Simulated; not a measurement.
**CsBi2: bonding charge in real space**

For CsBi2 at its listed geometry, this session asks how the density differs from that of free atoms, which states sit where, how the functional moves the density and how compression changes the bonding charge.

Program: an electronic-structure code. Level of theory: DFT LDA, scalar-relativistic, plane waves, PAW. These are calculated values, not measurements.

## 1. Starting point

The structure is cubic, space group Fd-3m (No. 227). The conventional cell has a = 9.759 Å, b = 9.759 Å, c = 9.759 Å, α = 90.00°, β = 90.00°, γ = 90.00°. Cs (site symmetry -43m) has 12 Bi at 4.05 Å and 4 Cs at 4.23 Å as nearest neighbours. Around Bi (site symmetry -3m) lie 6 Bi at 3.45 Å.

Structure file:

```xyz
6
Lattice="0.0000 4.8796 4.8796 4.8796 0.0000 4.8796 4.8796 4.8796 0.0000" Properties=species:S:1:pos:R:3 pbc="T T T"
Cs    4.8796    4.8796    4.8796
Cs    7.3194    7.3194    7.3194
Bi    1.2199    3.6597    3.6597
Bi    1.2199    1.2199    1.2199
Bi    3.6597    3.6597    1.2199
Bi    3.6597    1.2199    3.6597
```

The structure comes from the Materials Project (structure only).

## 2. Ground state at the listed geometry

Contents of input.yaml:

```yaml
crystal:
  lattice:
    - [0.0, 4.879588247, 4.879588247]
    - [4.879588247, 0.0, 4.879588247]
    - [4.879588247, 4.879588247, 0.0]
  atoms:
    - { symbol: Cs, position: [0.5, 0.5, 0.5] }
    - { symbol: Cs, position: [0.75, 0.75, 0.75] }
    - { symbol: Bi, position: [0.625, 0.125, 0.125] }
    - { symbol: Bi, position: [0.125, 0.125, 0.125] }
    - { symbol: Bi, position: [0.125, 0.125, 0.625] }
    - { symbol: Bi, position: [0.125, 0.625, 0.125] }
basis:
  ecutwfc: 420
  fft_grid_basis: typed
kpoints:
  mp_grid: { grid: [6, 6, 6] }
hamiltonian:
  xc: lda
  pseudopotentials: { kind: paw }
scf:
  occupations: { method: gaussian, width: 0.05 }
output:
  forces: true
  stress: true
  eigenvalues: true
  bader: true
  write_density: true
  volumetric_format: npy
  elf: true
```

Started as:

```bash
$ dft run input.yaml --threads 2 --pin off --max-ram 4096MiB --backend cpu --events-out ev --progress --plain --runs-dir out
```

Log, shortened:

```text
Warning: RAYON_NUM_THREADS=2 ignored (pool sized by the plan → 2); use --threads N
[...]
Pseudopotentials: kind: paw
Pseudopotential: Cs, paw, valence charge 9, recommended cutoff 420 eV (normal), Cs.paw
Pseudopotential: Bi, paw, valence charge 15, recommended cutoff 420 eV (normal), Bi.paw
Functional definition: SPW92
[...]
Crystal: 6 atoms, lattice volume = 232.370 Å³
Basis set: ecut = 420 eV, 4573 PW (Γ)
Bands: 47, of which v1, the nominal top of the filled ones, is band 39 counted from 1 (38 counted from 0)
Symmetry: 48 space group operations
Space group: Fd-3m (ITA 227), of the structure as read, at distance tolerance 6.1e-5 Å
k-points: 16 of 216
[...]
SCF iter   1: F=—  HF=-59355.594817 eV  |F-HF|=—  |Δ(HF+E_count)|=         —  Δρ=3.29e-3  dr2=1.73e-2  ethr=1.77e-3  ⟨swp⟩=9.4  Hψ=3536  notcnv=0  defer=6
[...]
SCF iter   7: F=-59355.590813 eV  HF=-59355.590813 eV  |F-HF|=1.23e-9  |Δ(HF+E_count)|=   4.41e-8  Δρ=6.80e-7  dr2=1.81e-9  ethr=1.28e-10  ⟨swp⟩=11.2  Hψ=3667  notcnv=0
[...]
SCF converged after 7 iterations
Free energy (F): -59355.590813 eV
[...]
E sigma→0 (E₀):  -59355.590813 eV
Fermi energy:    8.257326 eV
[...]
--- Forces (eV/Å), atoms counted from 1 ---
  atom   1  Cs     0.00000000     0.00000000     0.00000000
  atom   2  Cs    -0.00000000    -0.00000000    -0.00000000
  atom   3  Bi     0.00000000    -0.00000000    -0.00000000
  atom   4  Bi     0.00000000    -0.00000000    -0.00000000
  atom   5  Bi     0.00000000    -0.00000000    -0.00000000
  atom   6  Bi     0.00000000     0.00000000     0.00000000
[...]
--- Stress (GPa, compression-positive) ---
       -2.471654       0.000000       0.000000
       -0.000000      -2.471654      -0.000000
       -0.000000       0.000000      -2.471654
  P = ⅓ Tr σ = -2.4717 GPa (-24.717 kbar)
--- Band table (eV; the first three rows and the last of 16) ---
[...]
--- Bader charges: 6 sites ---
  site symbol  charge [e]  shift [e]
     0     Cs      0.6146     0.0000
     1     Cs      0.6146     0.0000
     2     Bi     -0.3073     0.0000
     3     Bi     -0.3073     0.0000
     4     Bi     -0.3073     0.0000
     5     Bi     -0.3073     0.0000
  estimated error of the sums over rays = 1.3e-4 e
```

It took 46 s on 2 threads of Intel Xeon at 2.50GHz (Skylake/Cascade Lake), shared host; peak memory 0.57 GiB.

## 3. The fields of the base run

The maps below are laid out on this run's own conventional cell (a, b, c = 9.759, 9.759, 9.759 Å).

Density in a lattice plane of the grid's cell (edges 9.76 and 9.76 Å, at 0.125 of the third edge), which holds Bi.

Ten even steps from ' ' (0.02 e/Å³) to '@' (6.95 e/Å³):
```
                                        ::--::  
                                      ..##@@##..
                                      ::##@@##..
                                        ::--::  
                                                
                            ::--::              
                          ..##@@##::            
                          ..##@@##..            
                            ::--::              
                                                
                ::--::                          
              ..##@@##..                        
              ::##@@##..                        
                ::--::                          
                                                
    ::--::                                      
  ..##@@##::                                    
  ..##@@##..                                    
    ::--::                                      
                                                
```
Columns run along the first of these edges and rows up along the second, over one cell in 24 and 20 even steps from the bottom left corner. Atoms in the plane (fractional): Bi at (0.12, 0.12), Bi at (0.62, 0.62), Bi at (0.37, 0.37), Bi at (0.87, 0.87).

ELF in the same plane.

Ten even steps from ' ' (0.02) to '@' (0.78):
```
==--------::..      ==##%%**--    --**++++==++++
++--::..            ..----::    ..==++++....::++
++==..    ::----..            ..::--++++......++
**--    --##%%%%==      ..::--------==++++==++++
++::  ..++@@@@@@++..  ::++**++++++==--==++++++**
..      ==%%%%##--    --**++++==++++==--------::
        ..----::    ..==++++......++++--::..    
----..            ..::--++++::....++++==..    ::
%%##==      ..::--------==++++==++++**--    --**
@@@@++..  ::++**++++++==--==++++++**++::  ..++@@
%%**--    --**++++==++++==--------::..      ==##
--::    ..==++++....::++++--::..            ..--
      ..::--++++......++++==..    ::----..      
..::--------==++++==++++**--    --##%%%%==      
++**++++++==--==++++++**++::  ..++@@@@@@++..  ::
**++++==++++==--------::..      ==%%%%##--    --
++++......++++--::..            ..----::    ..==
++++::....++++==..    ::----..            ..::--
==++++==++++**--    --**%%##==      ..::--------
--==++++++**++::  ..++@@@@@@++..  ::++**++++++==
```
Columns run along the first of these edges and rows up along the second, over one cell in 24 and 20 even steps from the bottom left corner. Atoms in the plane (fractional): Bi at (0.12, 0.12), Bi at (0.62, 0.62), Bi at (0.37, 0.37), Bi at (0.87, 0.87).

Both are smooth fields of the valence electrons: close to the nuclei they are not physical.

Outside the cores ELF peaks at 0.51 beside Bi, off the lines to its neighbours, 1.4 Å from Bi.

The reference for the deformation density is the superposition of neutral spherical atoms (taken from a run stopped after its first cycle, not shown).

Deformation density: the crystal less neutral atoms. These are valence pseudo-densities (PAW): inside the atomic spheres they are not the true ones.

Deformation density in a lattice plane of the grid's cell (edges 6.90 and 6.90 Å, at 0.125 of the third edge), which holds Bi.

Ten even steps from ' ' (-22.31 × 10⁻³ e/Å³) to '@' (16.67 × 10⁻³ e/Å³):
```
++++++++++**########%%%%%%########****++++++++++
++**##%%%%%%########**********######%%%%%%##**++
----++%%@@@@@@%%##****++++++++****##%%@@@@@@##==
....::++##@@@@%%##**++++======++++**##%%@@@@##==
::..::--++##%%%%##**++============++**##%%%%##++
--::::::::++######**++====--------==++**######**
==  ..::  ::**####**++====----------==++**######
**::  ::..  ==######**++==----------====++**####
##++::::::..--**######**++==--------====++**####
%%##++--::..--++##%%%%##**++============++**##%%
@@@@%%++::  ..==##@@@@%%##**++++======++++**##%%
@@@@@@%%++----==##@@@@@@%%##****++++++++****##%%
##%%%%%%##**++++**##%%%%%%######**********######
##**++++++++++++++++++++****########%%%%%%######
++----::::::==++++==::::------++**##%%@@@@%%##**
--    ::..  ::++**++::....::    ::++##%%@@@@##**
--....::::::::==####++--::::..::..::==**%%@@##++
::::::::....--++##@@%%**==::..::..::::::++####==
::..::..    --**##@@@@@@##++::    ::..  ::++**==
==::..::----++####%%@@@@%%####++----::..::==++++
```
Columns run along the first of these edges and rows up along the second, over one cell in 24 and 20 even steps from the bottom left corner. Atoms in the plane (fractional): Bi at (0.62, 0.12), Bi at (0.12, 0.12), Bi at (0.12, 0.62).

What does the deformation density say about the bonding?

- Bi–Cs (4.05 Å): Δρ is about zero at the midpoint.
- Cs–Cs (4.23 Å): Δρ is −0.009 e/Å³ at the midpoint.
- Outside the cores the largest gain is 0.02 e/Å³, 1.8 Å from a Bi nucleus, and the largest loss 0.02 e/Å³, at the edge of the Bi core regions.
- In all about 0.10 e an atom is rearranged against the free atoms.
- Bader charges: Cs +0.61 and Bi −0.31 e.

## 4. Energy-resolved densities and projections

The windows are set from the levels of the base run, in eV from its Fermi level.

input.yaml: that of step 2 with these lines changed.

```diff
@@ -22,9 +22,28 @@
   occupations: { method: gaussian, width: 0.05 }
+  n_extra_bands: 6
 output:
   forces: true
-  stress: true
+  stress: false
   eigenvalues: true
-  bader: true
-  write_density: true
+  bader: false
+  write_density: false
   volumetric_format: npy
-  elf: true
+  band_densities:
+    - { e_range: [-0.25, 0.25] }
+    - { e_range: [-1.2, 0.0] }
+    - { e_range: [0.0, 1.2] }
+    - { e_range: [-4.7, -3.12] }
+    - { e_range: [-3.12, -1.56] }
+    - { e_range: [-9.25, -8.59] }
+    - { e_range: [-12.1, -9.64] }
+  dos:
+    e_range: [-30, 8]
+    de: 0.02
+    method: { smearing: { sigma: 0.03, scheme: gaussian } }
+    projected: { site_lists: { Bi: [Bi], Cs: [Cs] } }
+checkpoint:
+  read: start.run
+  write: ck
+  compress: false
+  write_wavefunctions: false
+  write_every: 100000
```

Started as:

```bash
$ dft run input.yaml --threads 2 --pin off --max-ram 4096MiB --backend cpu --events-out ev --progress --plain --runs-dir out
```

Log, shortened:

```text
Warning: RAYON_NUM_THREADS=2 ignored (pool sized by the plan → 2); use --threads N
scf.n_extra_bands = 6 over 39 filled bands (N_el = 78.0): the run solves 45 bands
[...]
[... 4 set-up lines as earlier in the session ...]
[...]
Crystal: 6 atoms, lattice volume = 232.370 Å³
Basis set: ecut = 420 eV, 4573 PW (Γ)
Bands: 45, of which v1, the nominal top of the filled ones, is band 39 counted from 1 (38 counted from 0)
[... 2 set-up lines as earlier in the session ...]
k-points: 16 of 216
[...]
  atom   2  Cs    -0.00000000     0.00000000    -0.00000000
  atom   3  Bi     0.00000000    -0.00000000     0.00000000
  atom   4  Bi     0.00000000    -0.00000000    -0.00000000
  atom   5  Bi     0.00000000    -0.00000000    -0.00000000
  atom   6  Bi     0.00000000    -0.00000000    -0.00000000
[...]
--- Band table (eV; the first three rows and the last of 16) ---
[...]
--- Band densities, each state counted as filled ---
  window                                       electrons  max residual (eV)  cut levels
  e_range: [-0.25, 0.25]                        0.148148             1.0e-4           0
  e_range: [-1.2, 0]                            4.296296             1.3e-6           0
  e_range: [0, 1.2]                             3.666667             7.8e-5           0
  e_range: [-4.7, -3.12]                        1.305556             1.0e-6           0
  e_range: [-3.12, -1.56]                       6.879630             1.5e-6           0
  e_range: [-9.25, -8.59]                      12.000000             1.3e-6           0
  e_range: [-12.1, -9.64]                       8.000000             1.8e-6           0
```

Run time: 20 s. Hardware: 2 threads of Intel Xeon at 2.50GHz (Skylake/Cascade Lake), shared host; peak memory 0.55 GiB.

```
window (eV from the Fermi level)                                  what it holds  electrons a cell                        main Löwdin character
                −12.1 to −9.6 eV                      a separate group of bands              8.00  Bi 6s (80 %), Cs 5p (10 %) and Bi 6p (10 %)
                 −9.2 to −8.6 eV                      a separate group of bands             12.00                                 Cs 5p (90 %)
                 −4.7 to −3.1 eV   the lower third of the occupied valence band              1.31                                 Bi 6p (95 %)
                 −3.1 to −1.6 eV  the middle third of the occupied valence band              6.88                                 Bi 6p (90 %)
                  −1.2 to 0.0 eV   the filled states just under the Fermi level              4.30                                 Bi 6p (95 %)
               −0.25 to +0.25 eV                  the states at the Fermi level              0.15                            Bi 6p (over 95 %)
                  0.0 to +1.2 eV     the empty states just over the Fermi level              3.67                                 Bi 6p (95 %)
```

Density of the states at the Fermi level, scaled to one electron a cell, in a lattice plane of the grid's cell (edges 6.90 and 6.90 Å, at 0.125 of the third edge), which holds Bi.

Values in 10⁻³ per Å³, 12 rows by 12 columns:
```
 4.72  5.68  7.84  9.75  7.85  4.05  3.11  5.87  9.43  8.97  6.57  4.99
 8.07  7.53  5.76  4.69  4.06  2.80  1.87  2.24  3.52  4.40  4.98  6.57
 9.25  7.58 10.04  6.55  3.17  1.88  1.28  1.15  1.54  2.36  4.40  8.97
 8.26  9.03  5.90 11.98  5.90  2.24  1.14  0.80  0.92  1.54  3.52  9.43
12.47  5.44  9  8.22  9.43  3.51  1.52  0.91  0.80  1.15  2.24  5.87
 6.44 10.40  7.61  9.28  8.96  4.39  2.34  1.52  1.14  1.28  1.87  3.11
 4.65  5.72  7.53  8.06  6.57  4.96  4.39  3.51  2.24  1.88  2.80  4.05
 9.78  7.84  5.72  4.76  5  6.57  8.96  9.43  5.90  3.17  4.06  7.85
11.26  7.65  9.48  6.02  4.76  8.06  9.28  8.22 11.98  6.55  4.69  9.75
 7.75  8.61  6.73  9.48  5.72  7.53  7.61  9  5.90 10.04  5.76  7.84
 9.79  6.38  8.61  7.65  7.84  5.72 10.40  5.44  9.03  7.58  7.53  5.68
 5.91  9.79  7.75 11.26  9.78  4.65  6.44 12.47  8.26  9.25  8.07  4.72
```
Columns run along the first of these edges and rows up along the second, over one cell in 12 and 12 even steps from the bottom left corner. Atoms in the plane (fractional): Bi at (0.62, 0.12), Bi at (0.12, 0.12), Bi at (0.12, 0.62).

Projected on a minimal set of atomic orbitals (Löwdin), they are Bi 6p (over 95 %). In space (atomic cells sized by Bader volumes) the density divides as Bi about 85 % and Cs about 15 %. It nearly vanishes midway along Cs–Cs contacts. 

## 5. The same cell with PBEsol

input.yaml: that of step 2 with these lines changed.

```diff
@@ -18,3 +18,3 @@
 hamiltonian:
-  xc: lda
+  xc: pbesol
   pseudopotentials: { kind: paw }
@@ -29,2 +29 @@
   volumetric_format: npy
-  elf: true
```

Started as:

```bash
$ dft run input.yaml --threads 2 --pin off --max-ram 4096MiB --backend cpu --events-out ev --progress --plain --runs-dir out
```

Log, shortened:

```text
Warning: RAYON_NUM_THREADS=2 ignored (pool sized by the plan → 2); use --threads N
[...]
[... 3 set-up lines as earlier in the session ...]
Functional definition: PBEsol
[...]
Crystal: 6 atoms, lattice volume = 232.370 Å³
Basis set: ecut = 420 eV, 4573 PW (Γ), exchange–correlation on 96×96×96 points (8 copies of the dense FFT grid, shifted against one another)
Bands: 47, of which v1, the nominal top of the filled ones, is band 39 counted from 1 (38 counted from 0)
[... 2 set-up lines as earlier in the session ...]
k-points: 16 of 216
[...]
SCF iter   1: F=—  HF=-60141.856599 eV  |F-HF|=—  |Δ(HF+E_count)|=         —  Δρ=1.50e-3  dr2=6.98e-3  ethr=1.77e-3  ⟨swp⟩=9.4  Hψ=3466  notcnv=0  defer=6
[...]
E sigma→0 (E₀):  -60141.852934 eV
Fermi energy:    8.430334 eV
[...]
--- Forces (eV/Å), atoms counted from 1 ---
  atom   1  Cs     0.00000000    -0.00000000    -0.00000000
  atom   2  Cs    -0.00000000    -0.00000000     0.00000000
  atom   3  Bi     0.00000000     0.00000000     0.00000000
  atom   4  Bi     0.00000000    -0.00000000     0.00000000
  atom   5  Bi     0.00000000    -0.00000000     0.00000000
  atom   6  Bi     0.00000000    -0.00000000     0.00000000
[...]
--- Stress (GPa, compression-positive) ---
       -1.389958      -0.000000       0.000000
       -0.000000      -1.389958       0.000000
        0.000000       0.000000      -1.389958
  P = ⅓ Tr σ = -1.3900 GPa (-13.900 kbar)
--- Band table (eV; the first three rows and the last of 16) ---
[...]
--- Bader charges: 6 sites ---
  site symbol  charge [e]  shift [e]
     0     Cs      0.6290     0.0000
     1     Cs      0.6290     0.0000
     2     Bi     -0.3145     0.0000
     3     Bi     -0.3145     0.0000
     4     Bi     -0.3145     0.0000
     5     Bi     -0.3145     0.0000
  estimated error of the sums over rays = 1.4e-4 e
```

Wall time 46 s (2 threads of Intel Xeon at 2.50GHz (Skylake/Cascade Lake), shared host); peak memory 0.59 GiB.

[end of part 1 of 2]
